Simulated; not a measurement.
A run of the program is set up as follows.

File input.yaml:

```yaml
crystal:
  lattice:
    - [1.5320962146, 0.8845561619, 5.0567002039]
    - [-1.5320962146, 0.8845561619, 5.0567002039]
    - [0.0, -1.7691123239, 5.0567002039]
  atoms:
    - { symbol: Mo, position: [0.5, 0.5, 0.5] }
    - { symbol: Ti, position: [0.0, 0.0, 0.0] }
    - { symbol: C, position: [0.25147, 0.25147, 0.25147] }
    - { symbol: C, position: [0.74853, 0.74853, 0.74853] }
hamiltonian:
  xc: pbesol
  pseudopotentials: { kind: paw }
  hubbard:
    sites:
      - { species: Mo, l: d, u_eff: 1.0 }
      - { species: Ti, l: d, u_eff: 1.0 }
kpoints:
  mp_grid: { grid: [10, 10, 10] }
scf:
  occupations: { method: fermi_dirac, width: 0.05 }
  n_extra_bands: 10
output:
  forces: true
  stress: true
  eigenvalues: true
  dos: { projected: true, de: 0.05, nscf_kmesh: { grid: [15, 15, 15] } }
```

Potentials or basis: built-in PAW.

Command:

```sh
$ dft run input.yaml --threads 2 --pin off --max-ram 5632MiB --backend cpu --events-out ev --progress --plain --runs-dir out
```

Estimate the largest force.

0.155 eV/Å.

What does it give for the pressure?

-8.9 GPa.

Estimate the density of states at the Fermi level.

1.35 states/eV per cell.

Eigenvalues of the final occupation matrices:
```tsv
site	spin	trace	eigenvalues
site 1	1	2.47	0.47 0.47 0.50 0.52 0.52
site 2	1	1.38	0.23 0.23 0.24 0.34 0.34
```

Caveat: U without spin polarisation on a metal has little footing; the PAW data sets come from PBE, with cores solved anew for the run's functional, which leaves a small shift of forces and pressure; the U is typed as a test and isn't derived for this compound; the density of states is complete only up to the lowest level of the last band computed.

Cost: the run behind this (4 atoms in its input) needed 12 s (wall time) on 2 threads of Arm Neoverse V2, with a peak memory of 0.6 GiB. The host was shared, and the program was a development build.
